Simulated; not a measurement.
Input file:

```yaml
crystal:
  lattice:
    - [5.610185, 0.0, 0.0]
    - [2.805093, 4.858563, 0.0]
    - [0.0, 0.0, 18.725871]
  atoms:
    - { symbol: Mg, position: [0.0, 0.0, 0.05340206] }
    - { symbol: O, position: [0.33333329, 0.83333332, 0.11455671] }
    - { symbol: Mg, position: [-3.0e-08, 0.49999999, 0.05340206] }
    - { symbol: O, position: [0.33333332, 0.33333333, 0.11455671] }
    - { symbol: Mg, position: [0.50000002, 0.0, 0.05340206] }
    - { symbol: O, position: [0.83333331, 0.83333332, 0.11455671] }
    - { symbol: Mg, position: [0.49999999, 0.49999999, 0.05340206] }
    - { symbol: O, position: [0.83333334, 0.33333333, 0.11455671] }
    - { symbol: Mg, position: [0.66666665, 0.66666665, 0.17571137] }
    - { symbol: O, position: [-3.0e-08, 0.49999999, 0.23686603] }
    - { symbol: Mg, position: [0.66666668, 0.16666666, 0.17571137] }
    - { symbol: O, position: [0.0, 0.0, 0.23686603] }
    - { symbol: Mg, position: [0.16666663, 0.66666665, 0.17571137] }
    - { symbol: O, position: [0.49999999, 0.49999999, 0.23686603] }
    - { symbol: Mg, position: [0.16666666, 0.16666666, 0.17571137] }
    - { symbol: O, position: [0.50000002, 0.0, 0.23686603] }
    - { symbol: Mg, position: [0.33333332, 0.33333333, 0.29802069] }
    - { symbol: O, position: [0.66666668, 0.16666666, 0.35917535] }
    - { symbol: Mg, position: [0.33333329, 0.83333332, 0.29802069] }
    - { symbol: O, position: [0.66666665, 0.66666665, 0.35917535] }
    - { symbol: Mg, position: [0.83333334, 0.33333333, 0.29802069] }
    - { symbol: O, position: [0.16666666, 0.16666666, 0.35917535] }
    - { symbol: Mg, position: [0.83333331, 0.83333332, 0.29802069] }
    - { symbol: O, position: [0.16666663, 0.66666665, 0.35917535] }
    - { symbol: Si, position: [0.72222219, 0.88888887, 0.43233617] }
    - { symbol: H, position: [0.44444442, 0.6111111, 0.37145782] }
    - { symbol: H, position: [0.47087715, 0.89457286, 0.46933525] }
    - { symbol: H, position: [0.9679154, 0.63757386, 0.46933525] }
    - { symbol: H, position: [0.72222219, 0.88888887, 0.52205162] }
basis:
  ecutwfc: 420.0
kpoints:
  mp_grid: { grid: [2, 2, 1] }
hamiltonian:
  xc: pbe
  dispersion: d3bj
  pseudopotentials: { kind: paw, paw: { folder: soft_1 } }
scf:
  occupations: { method: gaussian, width: 0.05 }
  lower_state_search: "off"
relax:
  f_tol: 0.03
  max_steps: 60
  adjacent_minimum: "off"
  constraints: [{ sites: [0, 1, 2, 3, 4, 5, 6, 7] }]
```

Run as:

```bash
$ dft run input.yaml --threads 2 --pin off --max-ram 5120MiB --backend cpu --events-out ev --progress --plain --runs-dir out
```

Hardware: 2 threads of AMD EPYC 7R43 64-Core Processor (Zen 3) (shared host).

Problem. Roughly how long does this run take, and how much memory?

Solution. 2.4 min, with a peak of 1.1 GiB, for 19 ionic steps.
